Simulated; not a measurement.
# Se: biaxial against axial strain, part 2 of 2

The task, for Se: map the energy over biaxial and axial strain.

DFT PBE+D3(BJ), scalar-relativistic, plane waves, PAW.

**11. At p = 0.050, q = 0.050**

Contents of input.yaml:

```yaml
crystal:
  lattice:
    - [2.951091171, 0.0, 0.0]
    - [0.0, 2.951091171, 0.0]
    - [0.0, 0.0, 2.951091171]
  atoms:
    - { symbol: Se, position: [0.0, 0.0, 0.0] }
basis:
  ecutwfc: 420
kpoints:
  mp_grid: { grid: [16, 16, 16] }
hamiltonian:
  xc: pbe
  dispersion: d3bj
scf:
  occupations: { method: gaussian, width: 0.15 }
output:
  forces: true
  stress: true
  eigenvalues: true
```

Launch:

```console
$ dft run input.yaml --threads 1 --pin off --max-ram 1228MiB --backend cpu --events-out ev --progress --plain --runs-dir out
```

What it wrote (excerpt; [...] marks lines left out):

```text
Warning: RAYON_NUM_THREADS=1 ignored (pool sized by the plan → 1); use --threads N
[...]
Pseudopotentials: kind: paw
Pseudopotential: Se, paw, valence charge 16, recommended cutoff 420 eV (normal), Se.paw
Functional definition: PBE
[...]
Crystal: 1 atoms, lattice volume = 25.701 Å³
Basis set: ecut = 420 eV, 485 PW (Γ), exchange–correlation on 40×40×40 points (8 copies of the dense FFT grid, shifted against one another)
Bands: 12, of which v1, the nominal top of the filled ones, is band 8 counted from 1 (7 counted from 0)
Symmetry: 48 space group operations
Space group: Pm-3m (ITA 221), of the structure as read, at distance tolerance 3.0e-5 Å
k-points: 165 of 4096
[...]
SCF iter   1: F=—  HF=-5469.174268 eV  |F-HF|=—  |Δ(HF+E_count)|=         —  Δρ=1.16e-3  dr2=3.01e-4  ethr=1.77e-3  ⟨swp⟩=5.2  Hψ=11848  notcnv=0
[...]
SCF iter   6: F=-5469.174473 eV  HF=-5469.174473 eV  |F-HF|=6.09e-11  |Δ(HF+E_count)|=   2.54e-8  Δρ=2.96e-6  dr2=1.66e-9  ethr=6.25e-10  ⟨swp⟩=3.8  Hψ=8658  notcnv=0
[...]
SCF converged after 6 iterations
Free energy (F): -5469.174473 eV
[...]
E sigma→0 (E₀):  -5469.171104 eV
Entropy (-TS):   -0.006739 eV (-6.739 meV/atom)
Fermi energy:    7.658947 eV
[...]
--- Forces (eV/Å), atoms counted from 1 ---
  atom   1  Se     0.00000000     0.00000000    -0.00000000
[...]
--- Stress (GPa, compression-positive) ---
       -8.794015       0.000000       0.000000
       -0.000000      -8.794015       0.000000
        0.000000       0.000000      -8.794015
  P = ⅓ Tr σ = -8.7940 GPa (-87.940 kbar)
--- Band table (eV; the first three rows and the last of 165) ---
  k-point 0: bands = ["-40.6146", "-40.6146", "-40.6022", "-40.6022", "-40.6022", "-7.2823", "8.9078", "8.9078", "8.9078", "14.9324", "15.7262", "15.7262"]
[...]
```

It took 2.8 s on 1 thread of an Arm CPU, shared host; peak memory 0.31 GiB.

**12. Point p = -0.050, q = -0.025**

Edit input.yaml of step 11 so:

```diff
@@ -2,5 +2,5 @@
   lattice:
-    - [2.951091171, 0.0, 0.0]
-    - [0.0, 2.951091171, 0.0]
-    - [0.0, 0.0, 2.951091171]
+    - [2.670034869, 0.0, 0.0]
+    - [0.0, 2.670034869, 0.0]
+    - [0.0, 0.0, 2.7402989445]
   atoms:
```

Launch:

```console
$ dft run input.yaml --threads 1 --pin off --max-ram 1228MiB --backend cpu --events-out ev --progress --plain --runs-dir out
```

What it wrote (excerpt; [...] marks lines left out):

```text
Warning: RAYON_NUM_THREADS=1 ignored (pool sized by the plan → 1); use --threads N
[...]
Pseudopotentials: kind: paw
Pseudopotential: Se, paw, valence charge 16, recommended cutoff 420 eV (normal), Se.paw
Functional definition: PBE
[...]
Crystal: 1 atoms, lattice volume = 19.536 Å³
Basis set: ecut = 420 eV, 381 PW (Γ), exchange–correlation on 36×36×40 points (8 copies of the dense FFT grid, shifted against one another)
Bands: 12, of which v1, the nominal top of the filled ones, is band 8 counted from 1 (7 counted from 0)
Symmetry: 16 space group operations
Space group: P4/mmm (ITA 123), of the structure as read, at distance tolerance 2.7e-5 Å
k-points: 405 of 4096
[...]
SCF iter   1: F=—  HF=-5469.225893 eV  |F-HF|=—  |Δ(HF+E_count)|=         —  Δρ=2.00e-3  dr2=7.86e-4  ethr=1.77e-3  ⟨swp⟩=5.2  Hψ=28640  notcnv=0
[...]
SCF iter   6: F=-5469.225885 eV  HF=-5469.225885 eV  |F-HF|=4.36e-8  |Δ(HF+E_count)|=   2.53e-8  Δρ=1.13e-5  dr2=2.73e-8  ethr=6.25e-10  ⟨swp⟩=5.4  Hψ=23108  notcnv=0
[...]
SCF converged after 6 iterations
Free energy (F): -5469.225885 eV
[...]
E sigma→0 (E₀):  -5469.223298 eV
Entropy (-TS):   -0.005173 eV (-5.173 meV/atom)
Fermi energy:    12.404150 eV
[...]
--- Forces (eV/Å), atoms counted from 1 ---
  atom   1  Se     0.00000000     0.00000000     0.00000000
[...]
--- Stress (GPa, compression-positive) ---
       12.225187       0.000000       0.000000
        0.000000      12.225187       0.000000
        0.000000       0.000000       8.565037
  P = ⅓ Tr σ = 11.0051 GPa (110.051 kbar)
--- Band table (eV; the first three rows and the last of 405) ---
  k-point 0: bands = ["-36.4268", "-36.4046", "-36.3799", "-36.3695", "-36.3695", "-5.0073", "13.5493", "14.3407", "14.3407", "19.6926", "20.1531", "21.3041"]
[...]
```

Wall time 6 s (1 thread of an Arm CPU, shared host); peak memory 0.35 GiB.

**13. p = -0.050, q = 0.025**

Edit input.yaml of step 12 so:

```diff
@@ -4,3 +4,3 @@
     - [0.0, 2.670034869, 0.0]
-    - [0.0, 0.0, 2.7402989445]
+    - [0.0, 0.0, 2.8808270955]
   atoms:
```

Launch:

```console
$ dft run input.yaml --threads 1 --pin off --max-ram 1228MiB --backend cpu --events-out ev --progress --plain --runs-dir out
```

What it wrote (excerpt; [...] marks lines left out):

```text
[...]
SCF converged after 6 iterations
Free energy (F): -5469.256644 eV
[...]
E sigma→0 (E₀):  -5469.254065 eV
Entropy (-TS):   -0.005158 eV (-5.158 meV/atom)
Fermi energy:    11.463551 eV
[...]
--- Forces (eV/Å), atoms counted from 1 ---
  atom   1  Se    -0.00000000     0.00000000     0.00000000
[...]
--- Stress (GPa, compression-positive) ---
        7.905074       0.000000       0.000000
        0.000000       7.905074       0.000000
        0.000000       0.000000       2.584721
  P = ⅓ Tr σ = 6.1316 GPa (61.316 kbar)
--- Band table (eV; the first three rows and the last of 405) ---
  k-point 0: bands = ["-37.3016", "-37.2549", "-37.2354", "-37.2190", "-37.2190", "-5.5068", "11.6426", "13.7532", "13.7532", "17.9881", "19.5732", "20.6893"]
[...]
```

It took 6 s on 1 thread of an Arm CPU, shared host; peak memory 0.36 GiB.

**14. Point p = -0.025, q = -0.050**

Edit input.yaml of step 13 so:

```diff
@@ -2,5 +2,5 @@
   lattice:
-    - [2.670034869, 0.0, 0.0]
-    - [0.0, 2.670034869, 0.0]
-    - [0.0, 0.0, 2.8808270955]
+    - [2.7402989445, 0.0, 0.0]
+    - [0.0, 2.7402989445, 0.0]
+    - [0.0, 0.0, 2.670034869]
   atoms:
```

Launch:

```console
$ dft run input.yaml --threads 1 --pin off --max-ram 1228MiB --backend cpu --events-out ev --progress --plain --runs-dir out
```

What it wrote (excerpt; [...] marks lines left out):

```text
[...]
SCF converged after 6 iterations
Free energy (F): -5469.256023 eV
[...]
E sigma→0 (E₀):  -5469.253229 eV
Entropy (-TS):   -0.005587 eV (-5.587 meV/atom)
Fermi energy:    11.900864 eV
[...]
--- Forces (eV/Å), atoms counted from 1 ---
  atom   1  Se    -0.00000000     0.00000000     0.00000000
[...]
--- Stress (GPa, compression-positive) ---
        6.813790       0.000000       0.000000
        0.000000       6.813790       0.000000
        0.000000       0.000000      10.331001
  P = ⅓ Tr σ = 7.9862 GPa (79.862 kbar)
--- Band table (eV; the first three rows and the last of 405) ---
  k-point 0: bands = ["-36.8681", "-36.8455", "-36.8219", "-36.8219", "-36.8113", "-5.2385", "13.2684", "13.2684", "14.0598", "19.3721", "19.5090", "20.7052"]
[...]
```

Wall time 6 s (1 thread of an Arm CPU, shared host); peak memory 0.36 GiB.

**15. p = -0.025, q = 0.000**

Edit input.yaml of step 14 so:

```diff
@@ -4,3 +4,3 @@
     - [0.0, 2.7402989445, 0.0]
-    - [0.0, 0.0, 2.670034869]
+    - [0.0, 0.0, 2.81056302]
   atoms:
```

Launch:

```console
$ dft run input.yaml --threads 1 --pin off --max-ram 1228MiB --backend cpu --events-out ev --progress --plain --runs-dir out
```

What it wrote (excerpt; [...] marks lines left out):

```text
Warning: RAYON_NUM_THREADS=1 ignored (pool sized by the plan → 1); use --threads N
[...]
Pseudopotentials: kind: paw
Pseudopotential: Se, paw, valence charge 16, recommended cutoff 420 eV (normal), Se.paw
Functional definition: PBE
[...]
Crystal: 1 atoms, lattice volume = 21.105 Å³
Basis set: ecut = 420 eV, 437 PW (Γ), exchange–correlation on 40×40×40 points (8 copies of the dense FFT grid, shifted against one another)
Bands: 12, of which v1, the nominal top of the filled ones, is band 8 counted from 1 (7 counted from 0)
Symmetry: 16 space group operations
Space group: P4/mmm (ITA 123), of the structure as read, at distance tolerance 2.8e-5 Å
k-points: 405 of 4096
[...]
SCF iter   1: F=—  HF=-5469.290963 eV  |F-HF|=—  |Δ(HF+E_count)|=         —  Δρ=1.66e-3  dr2=6.26e-4  ethr=1.77e-3  ⟨swp⟩=5.1  Hψ=28751  notcnv=0
[...]
SCF iter   6: F=-5469.291086 eV  HF=-5469.291086 eV  |F-HF|=1.34e-8  |Δ(HF+E_count)|=   1.92e-7  Δρ=6.50e-6  dr2=1.01e-8  ethr=2.15e-10  ⟨swp⟩=3.3  Hψ=18004  notcnv=0
[...]
SCF converged after 6 iterations
Free energy (F): -5469.291086 eV
[...]
E sigma→0 (E₀):  -5469.288287 eV
Entropy (-TS):   -0.005599 eV (-5.599 meV/atom)
Fermi energy:    10.934164 eV
[...]
--- Forces (eV/Å), atoms counted from 1 ---
  atom   1  Se    -0.00000000     0.00000000     0.00000000
[...]
--- Stress (GPa, compression-positive) ---
        3.580578       0.000000       0.000000
        0.000000       3.580578       0.000000
        0.000000       0.000000       1.264600
  P = ⅓ Tr σ = 2.8086 GPa (28.086 kbar)
--- Band table (eV; the first three rows and the last of 405) ---
  k-point 0: bands = ["-37.7118", "-37.6914", "-37.6778", "-37.6671", "-37.6671", "-5.6850", "12.0238", "12.7250", "12.7250", "18.3536", "18.8249", "19.4246"]
[...]
```

It took 5.9 s on 1 thread of an Arm CPU, shared host; peak memory 0.36 GiB.

**16. Point p = -0.025, q = 0.050**

Edit input.yaml of step 15 so:

```diff
@@ -4,3 +4,3 @@
     - [0.0, 2.7402989445, 0.0]
-    - [0.0, 0.0, 2.81056302]
+    - [0.0, 0.0, 2.951091171]
   atoms:
```

Launch:

```console
$ dft run input.yaml --threads 1 --pin off --max-ram 1228MiB --backend cpu --events-out ev --progress --plain --runs-dir out
```

What it wrote (excerpt; [...] marks lines left out):

```text
Warning: RAYON_NUM_THREADS=1 ignored (pool sized by the plan → 1); use --threads N
[...]
Pseudopotentials: kind: paw
Pseudopotential: Se, paw, valence charge 16, recommended cutoff 420 eV (normal), Se.paw
Functional definition: PBE
[...]
Crystal: 1 atoms, lattice volume = 22.160 Å³
Basis set: ecut = 420 eV, 453 PW (Γ), exchange–correlation on 40×40×40 points (8 copies of the dense FFT grid, shifted against one another)
Bands: 12, of which v1, the nominal top of the filled ones, is band 8 counted from 1 (7 counted from 0)
Symmetry: 16 space group operations
Space group: P4/mmm (ITA 123), of the structure as read, at distance tolerance 2.8e-5 Å
k-points: 405 of 4096
[...]
SCF iter   1: F=—  HF=-5469.282895 eV  |F-HF|=—  |Δ(HF+E_count)|=         —  Δρ=1.43e-3  dr2=4.49e-4  ethr=1.77e-3  ⟨swp⟩=5.1  Hψ=28904  notcnv=0
[...]
SCF iter   6: F=-5469.283093 eV  HF=-5469.283093 eV  |F-HF|=2.89e-9  |Δ(HF+E_count)|=   1.55e-7  Δρ=6.25e-6  dr2=6.90e-9  ethr=2.60e-10  ⟨swp⟩=3.0  Hψ=19643  notcnv=0
[...]
SCF converged after 6 iterations
Free energy (F): -5469.283093 eV
[...]
E sigma→0 (E₀):  -5469.280260 eV
Entropy (-TS):   -0.005666 eV (-5.666 meV/atom)
Fermi energy:    10.091712 eV
[...]
--- Forces (eV/Å), atoms counted from 1 ---
  atom   1  Se     0.00000000     0.00000000     0.00000000
[...]
--- Stress (GPa, compression-positive) ---
        0.352915       0.000000       0.000000
        0.000000       0.352915       0.000000
        0.000000       0.000000      -2.474535
  P = ⅓ Tr σ = -0.5896 GPa (-5.896 kbar)
--- Band table (eV; the first three rows and the last of 405) ---
  k-point 0: bands = ["-38.5103", "-38.4764", "-38.4484", "-38.4402", "-38.4402", "-6.1500", "10.3070", "12.1775", "12.1775", "16.7153", "18.2936", "18.9577"]
[...]
```

Wall time 6.2 s (1 thread of an Arm CPU, shared host); peak memory 0.37 GiB.

**17. All points together**

Energy above the undisturbed cell in meV/atom; points alike by symmetry are filled in, and a dash was not computed:

```csv
p \ q,-0.050,-0.025,0.000,0.025,0.050
-0.050,106.6,71.9,52.2,41.1,34.8
-0.025,41.8,–,6.7,–,14.7
0.000,15.5,–,0.0,–,26.4
0.025,–,–,–,–,–
0.050,53.8,–,66.7,–,123.3
```

Pressure in GPa:

| p \ q | -0.050 | -0.025 | 0.000 | 0.025 | 0.050 |
| --- | --- | --- | --- | --- | --- |
| -0.050 | 14.2 | 11.0 | 8.4 | 6.1 | 4.3 |
| -0.025 | 8.0 | – | 2.8 | – | -0.6 |
| 0.000 | 3.2 | – | -1.4 | – | -4.2 |
| 0.025 | – | – | – | – | – |
| 0.050 | -3.2 | – | -6.7 | – | -8.8 |

**18. What came out**

The summary covers parts 1 to 2.

```
                         quantity                                      value
                    highest point  123.3 meV/atom at (p, q) = (0.050, 0.050)
lowest point away from the origin            6.7 meV/atom at (-0.025, 0.000)
```

In words: No computed point lies below the origin. At |p| = |q| = 0.050, points where p and q have the same sign cost 115.0 meV/atom on average, those of opposite sign 44.3: stretching in the plane is cheaper with a contraction along z. Spin polarisation is off in the runs that give these values; a magnetic solution could lie lower.
